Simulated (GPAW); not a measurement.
# YbH3 (Fm-3m) in GPAW: single point with PBE

Aim: the single point of YbH3 with PBE.

Program: GPAW 26.7.0. These are calculated values, not measurements. Logs are shortened: lines on timing, memory, paths and dates and some standing lists are left out, and cuts for length are marked. The log counts tension as positive stress, the text compression.

**1. The crystal as given**

It takes space group Fm-3m (No. 225, cubic). The conventional cell has a = 5.210 Å, b = 5.210 Å, c = 5.210 Å, α = 90.00°, β = 90.00°, γ = 90.00°. Yb (site symmetry m-3m) has 8 H at 2.26 Å as nearest neighbours. H (site symmetry m-3m) is surrounded by 8 H at 2.26 Å. Around H (site symmetry -43m) lie 4 Yb at 2.26 Å and 4 H at 2.26 Å.

The cell comes from a database or a generator and needn't be the stable form of this composition.

**2. Single point, PBE, collinear spin, ferromagnetic start**

run.py reads:

```python
from ase import Atoms
from ase.dft.bandgap import bandgap
from ase.io import write
from ase.units import GPa
from gpaw import GPAW, PW

atoms = Atoms(['Yb', 'H', 'H', 'H'],
              cell=[[0.0, 2.604971, 2.604971],
                    [2.604971, 0.0, 2.604971],
                    [2.604971, 2.604971, 0.0]],
              scaled_positions=[[0.0, 0.0, 0.0],
                                [0.5, 0.5, 0.5],
                                [0.25, 0.25, 0.25],
                                [0.75, 0.75, 0.75]],
              pbc=True)
atoms.set_initial_magnetic_moments([2.5, 0.0, 0.0, 0.0])

calc = GPAW(mode=PW(800),
            xc='PBE',
            kpts={'size': (9, 9, 9), 'gamma': True},
            occupations={'name': 'fermi-dirac', 'width': 0.05},
            nbands=29,
            convergence={'density': 1e-05, 'energy': 1e-05},
            maxiter=150,
            txt='gpaw.txt')
atoms.calc = calc
energy = atoms.get_potential_energy()
forces = atoms.get_forces()
stress = atoms.get_stress()
calc.write('gs.gpw')
write('result.traj', atoms)
print(f'Energy: {energy:.6f} eV')
print('Forces (eV/A):')
print(forces.round(4))
print('Stress (GPa):', (stress / GPa).round(3))
print('Moments:', calc.get_magnetic_moments().round(3))
print('Fermi level:', round(calc.get_fermi_level(), 4), 'eV')
print(f'Gap: {bandgap(calc)[0]:.4f} eV, direct: {bandgap(calc, direct=True)[0]:.4f} eV')
```

Potentials or basis: GPAW PAW data sets (gpaw-data 1.2.1), pw.

Run with:

```sh
$ OMP_NUM_THREADS=1 python run.py
```

gpaw.txt:

```text
__  _  _
 | _ |_)|_||  |
 |__||  | ||/\| - 26.7.0

Input parameters:
  mode=PW(ecut=800.0),
  convergence={'density': 1e-05, 'energy': 1e-05},
  kpts=MonkhorstPack(size=(9, 9, 9), gamma=True),
  maxiter=150,
  nbands=29,
  occupations=Occupations(name='fermi-dirac', width=0.05),
  xc=XC(name='PBE')

Diagonalizing LCAO Hamiltonian
Converting LCAO to pw mode

                   H

               H

           H

       Yb

Atoms  # Å, Bohr magnetons
|   | symbol |        x |        y |        z |    initial magnetic moments |
|---|--------|----------|----------|----------|-----------------------------|
| 0 |     Yb | 0.000000 | 0.000000 | 0.000000 | ( 0.0000,  0.0000,  2.5000) |
| 1 |      H | 2.604971 | 2.604971 | 2.604971 | ( 0.0000,  0.0000,  0.0000) |
| 2 |      H | 1.302485 | 1.302485 | 1.302485 | ( 0.0000,  0.0000,  0.0000) |
| 3 |      H | 3.907456 | 3.907456 | 3.907456 | ( 0.0000,  0.0000,  0.0000) |

Unit cell  # Å
| periodic |        x |        y |        z |  lengths |    angles |
|----------|----------|----------|----------|----------|-----------|
|      yes | 0.000000 | 2.604971 | 2.604971 | 3.683985 | 60.000000 |
|      yes | 2.604971 | 0.000000 | 2.604971 | 3.683985 | 60.000000 |
|      yes | 2.604971 | 2.604971 | 0.000000 | 3.683985 | 60.000000 |

Number of symmetries: 48
Symmetry operations  # r_c * U_cc + t_c -> r_c
|    | kind |            matrix            |
|----|------|------------------------------|
|  0 |  σ   |  1, 0, 0,  1, 0,-1,  1,-1, 0 |
|  1 |  C2  |  1, 0, 0,  1,-1, 0,  1, 0,-1 |
|  2 |  E   |  1, 0, 0,  0, 1, 0,  0, 0, 1 |
|  3 |  σ   |  1, 0, 0,  0, 0, 1,  0, 1, 0 |
|  4 |  C4  |  1, 0,-1,  1, 0, 0,  1,-1, 0 |
|  5 |  S6  |  1, 0,-1,  1,-1, 0,  1, 0, 0 |
|  6 |  σ   |  1, 0,-1,  0, 1,-1,  0, 0,-1 |
|  7 |  C3  |  1, 0,-1,  0, 0,-1,  0, 1,-1 |
|  8 |  S6  |  1,-1, 0,  1, 0, 0,  1, 0,-1 |
|  9 |  C4  |  1,-1, 0,  1, 0,-1,  1, 0, 0 |
| 10 |  C3  |  1,-1, 0,  0,-1, 1,  0,-1, 0 |
| 11 |  σ   |  1,-1, 0,  0,-1, 0,  0,-1, 1 |
| 12 |  σ   |  0, 1, 0,  1, 0, 0,  0, 0, 1 |
| 13 |  C4  |  0, 1, 0,  0, 1,-1, -1, 1, 0 |
| 14 |  C3  |  0, 1, 0,  0, 0, 1,  1, 0, 0 |
| 15 |  S6  |  0, 1, 0, -1, 1, 0,  0, 1,-1 |
| 16 |  C2  |  0, 1,-1,  1, 0,-1,  0, 0,-1 |
| 17 |  σ   |  0, 1,-1,  0, 1, 0, -1, 1, 0 |
| 18 |  S4  |  0, 1,-1,  0, 0,-1,  1, 0,-1 |
| 19 |  C4  |  0, 1,-1, -1, 1, 0,  0, 1, 0 |
| 20 |  C3  |  0, 0, 1,  1, 0, 0,  0, 1, 0 |
| 21 |  σ   |  0, 0, 1,  0, 1, 0,  1, 0, 0 |
| 22 |  S6  |  0, 0, 1,  0,-1, 1, -1, 0, 1 |
| 23 |  C4  |  0, 0, 1, -1, 0, 1,  0,-1, 1 |
| 24 |  S4  |  0, 0,-1,  1, 0,-1,  0, 1,-1 |
| 25 |  C3  |  0, 0,-1,  0, 1,-1,  1, 0,-1 |
| 26 |  C2  |  0, 0,-1,  0,-1, 0, -1, 0, 0 |
| 27 |  S6  |  0, 0,-1, -1, 0, 0,  0,-1, 0 |
| 28 |  S4  |  0,-1, 1,  1,-1, 0,  0,-1, 0 |
| 29 |  C4  |  0,-1, 1,  0, 0, 1, -1, 0, 1 |
| 30 |  C2  |  0,-1, 1,  0,-1, 0,  1,-1, 0 |
| 31 |  σ   |  0,-1, 1, -1, 0, 1,  0, 0, 1 |
| 32 |  C3  |  0,-1, 0,  1,-1, 0,  0,-1, 1 |
| 33 |  S6  |  0,-1, 0,  0, 0,-1, -1, 0, 0 |
| 34 |  S4  |  0,-1, 0,  0,-1, 1,  1,-1, 0 |
| 35 |  C2  |  0,-1, 0, -1, 0, 0,  0, 0,-1 |
| 36 |  C2  | -1, 1, 0,  0, 1, 0,  0, 1,-1 |
| 37 |  S6  | -1, 1, 0,  0, 1,-1,  0, 1, 0 |
| 38 |  S4  | -1, 1, 0, -1, 0, 1, -1, 0, 0 |
| 39 |  C3  | -1, 1, 0, -1, 0, 0, -1, 0, 1 |
| 40 |  S6  | -1, 0, 1,  0, 0, 1,  0,-1, 1 |
| 41 |  C2  | -1, 0, 1,  0,-1, 1,  0, 0, 1 |
| 42 |  C3  | -1, 0, 1, -1, 1, 0, -1, 0, 0 |
| 43 |  S4  | -1, 0, 1, -1, 0, 0, -1, 1, 0 |
| 44 |  C2  | -1, 0, 0,  0, 0,-1,  0,-1, 0 |
| 45 |  i   | -1, 0, 0,  0,-1, 0,  0, 0,-1 |
| 46 |  σ   | -1, 0, 0, -1, 1, 0, -1, 0, 1 |
| 47 |  C2  | -1, 0, 0, -1, 0, 1, -1, 1, 0 |

BZ-sampling:
  Number of BZ points: 729
  Number of IBZ points: 35

  Monkhorst-Pack size: [9, 9, 9]
  Monkhorst-Pack shift: [0, 0, 0]

K-points  # in reciprocal-cell coordinates
|     |                                coordinates |     weight |
|-----|--------------------------------------------|------------|
|   0 | (  0.00000000,   0.00000000,   0.00000000) | 0.00137174 |
|   1 | (  0.11111111,   0.11111111,   0.00000000) | 0.00823045 |
|   2 | (  0.11111111,   0.11111111,   0.11111111) | 0.01097394 |
|   3 | (  0.22222222,   0.11111111,   0.11111111) | 0.01646091 |
|   4 | (  0.22222222,   0.22222222,   0.00000000) | 0.00823045 |
|   5 | (  0.22222222,   0.22222222,   0.11111111) | 0.03292181 |
|   6 | (  0.22222222,   0.22222222,   0.22222222) | 0.01097394 |
|   7 | (  0.33333333,   0.22222222,   0.11111111) | 0.03292181 |
|   8 | (  0.33333333,   0.22222222,   0.22222222) | 0.03292181 |
|   9 | (  0.33333333,   0.33333333,  -0.33333333) | 0.01646091 |
| ... |                                            |            |
|  34 | (  0.44444444,   0.44444444,   0.44444444) | 0.01097394 |

Plane wave coefficients: 1853
Cutoff: 800.0 eV

Spin-components: 2 (collinear spins)
Bands:           29
Projectors:      17
Spin-degeneracy: 1
Datatype:        complex128

Parallelization:
  kpt:    1
  domain: 1
  band:   1

Density:
  Valence electrons: 27.0
  Components: 2
  Grid points: [25 25 25]
  Charge: 0.0  # |e|

Potential:
  Grid points: [25 25 25]

species:
  Yb:
    name:    Ytterbium
    Z:       70.0
    valence: 24
    core:    46
    charge:  0.0  # [|e|]
    compensation charges:
      type: gauss
      rc: 0.35  # [Å]
      lmax: 2
    cutoffs:
      filter: 1.17  # [Å]
      core: 1.64  # [Å]
    projectors
    | kind |    occ | energy [eV] | rcut [Å] |
    |------|--------|-------------|----------|
    |   5s |  2.000 |     -54.928 |    1.164 |
    |   6s |  2.000 |      -3.920 |    1.164 |
    |   5p |  6.000 |     -27.426 |    1.164 |
    |   6p |  0.000 |      -1.107 |    1.164 |
    |   5d |  0.000 |      -0.667 |    1.164 |
    |   4f | 14.000 |      -3.009 |    1.164 |
    |    d |        |      26.544 |    1.164 |
    |    f |        |      24.202 |    1.164 |

    Using partial waves for Yb as LCAO basis

  H:
    name:    Hydrogen
    Z:       1.0
    valence: 1
    core:    0
    charge:  0.0  # [|e|]
    compensation charges:
      type: gauss
      rc: 0.15  # [Å]
      lmax: 2
    cutoffs:
      filter: 0.85  # [Å]
      core: 0.53  # [Å]
    projectors
    | kind |    occ | energy [eV] | rcut [Å] |
    |------|--------|-------------|----------|
    |   1s |  1.000 |      -6.494 |    0.476 |
    |    s |        |      20.717 |    0.476 |
    |    p |        |       0.000 |    0.476 |

    Using partial waves for H as LCAO basis

Reference energy: -382622.743128  # eV

eigensolver:
  PPCG
  Converge bands: occupied
  niter=2

density mixing:
  MSR1-Mixer
  Pratt-step length: 0.05
  Maximum mixing coefficient: 0.75
  Old densities: 10
  SVD Regularization: 0.005
  Good broyden scale: 1.0
  Trust region scale: 1.0
  Backstep threshold: 4.0
  History deletion threshold: 6.0
  Fourier metric: weight=20.0, sigma=0.015

occupation numbers:
  Fermi-Dirac:
    width: 0.0500  # eV

poisson solver:
  ecut: 6400.0  # eV

xc functional:
  name: PBE with 2 nearest neighbor stencil

convergence criteria:
- Maximum integral of absolute [dens]ity change: 1e-05 electrons / valence electron
- Maximum [total energy] change in last 3 cyles: 1e-05 eV / valence electron
- Maximum integral of absolute [eigenst]ate change: 4e-08 eV^2 / valence electron
maximum number of iterations: 150

SCF iterations
|iter     | |      energy | eigst |  dens |  magmom |
|---------|-|-------------|-------|-------|---------|
|iter:   1| |  -45.762725 | +0.41 |       |  +2.0965|
|iter:   2| |  -38.132582 | -1.72 | -0.59 |  +1.9989|
|iter:   3| |  -39.467265 | +0.23 | -0.63 |  +0.7769|
|iter:   4| |  -18.042821 | +0.09 | -0.22 |  +1.1982|
|iter:   5| |  -13.389545 | -1.14 | -0.88 |  +0.8305|
|iter:   6| |  -13.097458 | -2.64 | -1.13 |  +0.6879|
|iter:   7| |  -13.239883 | -1.39 | -1.25 |  +0.2430|
|iter:   8| |  -14.959202 | -1.40 | -1.34 |  -0.0721|
|iter:   9| |  -13.371526 | -1.81 | -1.01 |  -0.2056|
|iter:  10| |  -13.818546 | -2.26 | -1.28 |  -1.2201|
|iter:  11| |  -12.624556 | -1.43 | -1.11 |  -1.5059|
|iter:  12| |  -12.884318 | -2.06 | -1.29 |  -0.6750|
|iter:  13| |  -12.826440 | -2.88 | -1.43 |  -0.1168|
|iter:  14| |  -12.809278 | -3.70 | -1.99 |  -0.0253|
|iter:  15| |  -12.806719 | -4.46 | -2.57 |  -0.0255|
|iter:  16| |  -12.806603 | -6.79 | -3.32 |  -0.0219|
|iter:  17| |  -12.806573c| -7.09 | -3.56 |  -0.0154|
|iter:  18| |  -12.806600c| -7.96c| -3.85 |  -0.0125|
|iter:  19| |  -12.806625c| -7.54c| -4.04 |  -0.0072|
|iter:  20| |  -12.806626c| -7.86c| -4.33 |  -0.0033|
|iter:  21| |  -12.806623c| -8.30c| -4.57 |  -0.0009|
|iter:  22| |  -12.806623c| -9.13c| -4.98 |  +0.0000|
|iter:  23| |  -12.806623c| -9.65c| -5.76c|  +0.0000|

Converged in 23 steps
Energy contributions relative to reference atoms: (reference = -382622.743128)

Energy contributions:
  Kinetic:         -54.107771
  Coulomb:          47.260197
  Zero:              0.680227
  External:          0.000000
  Xc:               -6.626411
  Entropy:          -0.025730
  Spinorbit:         0.000000
  ----------------------------
  Free energy:     -12.819488
  Extrapolated:    -12.806623

dipole moment: (-24.169164, -24.169164, -24.169164)  # |e|*Ang

Total magnetic moment: (0.000000, 0.000000, 0.000022)

Local magnetic moments
|        x |        y |         z |
|----------|----------|-----------|
| 0.000000 | 0.000000 |  0.000018 |  # Yb   0
| 0.000000 | 0.000000 | -0.000000 |  # H    1
| 0.000000 | 0.000000 |  0.000000 |  # H    2
| 0.000000 | 0.000000 |  0.000000 |  # H    3

Fermi level: 6.304
Eigenvalues  # (at kpt = [0.000, 0.000, 0.000])
| band index |      eig [eV] | occ [0-1] |      eig [eV] | occ [0-1] |
|------------|---------------|-----------|---------------|-----------|
|          0 |       -44.579 |     1.000 |       -44.579 |     1.000 |
|        ... |               |           |               |           |
|          4 |        -2.100 |     1.000 |        -2.100 |     1.000 |
|          5 |         4.953 |     1.000 |         4.953 |     1.000 |
|          6 |         5.867 |     1.000 |         5.867 |     1.000 |
|          7 |         5.867 |     1.000 |         5.867 |     1.000 |
|          8 |         5.867 |     1.000 |         5.867 |     1.000 |
|          9 |         6.052 |     0.994 |         6.052 |     0.994 |
[... 8 lines left out ...]
|         18 |        12.361 |     0.000 |        12.361 |     0.000 |
|         19 |        17.965 |     0.000 |        17.965 |     0.000 |
|        ... |               |           |               |           |
|         28 |        28.098 |     0.000 |        28.098 |     0.000 |

No gap
No difference between direct/indirect transitions

Forces  # eV/Ang
|        x |        y |        z |
|----------|----------|----------|
|  0.00000 | -0.00000 |  0.00000 |  # Yb   0
|  0.00000 | -0.00000 | -0.00000 |  # H    1
|  0.00000 | -0.00000 |  0.00000 |  # H    2
| -0.00000 |  0.00000 | -0.00000 |  # H    3

Stress tensor  # eV/Ang^3
|         x |         y |         z |
|-----------|-----------|-----------|
|  0.028634 |  0.000000 | -0.000000 |
|  0.000000 |  0.028634 | -0.000000 |
| -0.000000 | -0.000000 |  0.028634 |

# Writing to gs.gpw (mode='')
```

Wall time 2.3 min (1 thread of Arm Neoverse V2, shared host); peak memory 0.25 GiB.

Results:

```yaml
Free_energy: -12.8195 eV
Pressure: -4.6 GPa
Band_gap_on_the_k_mesh: none (metal or under the smearing width)
Net_moment: 0.00 μB per cell
```

Caveat: one-centre terms of the f shell are cut off; spin-orbit coupling is left out, which moves the levels of the heavy elements; without U or exact exchange the f levels are misplaced, which can close gaps and shift moments and volumes. The state reached can hang on the start; a lower one may exist.
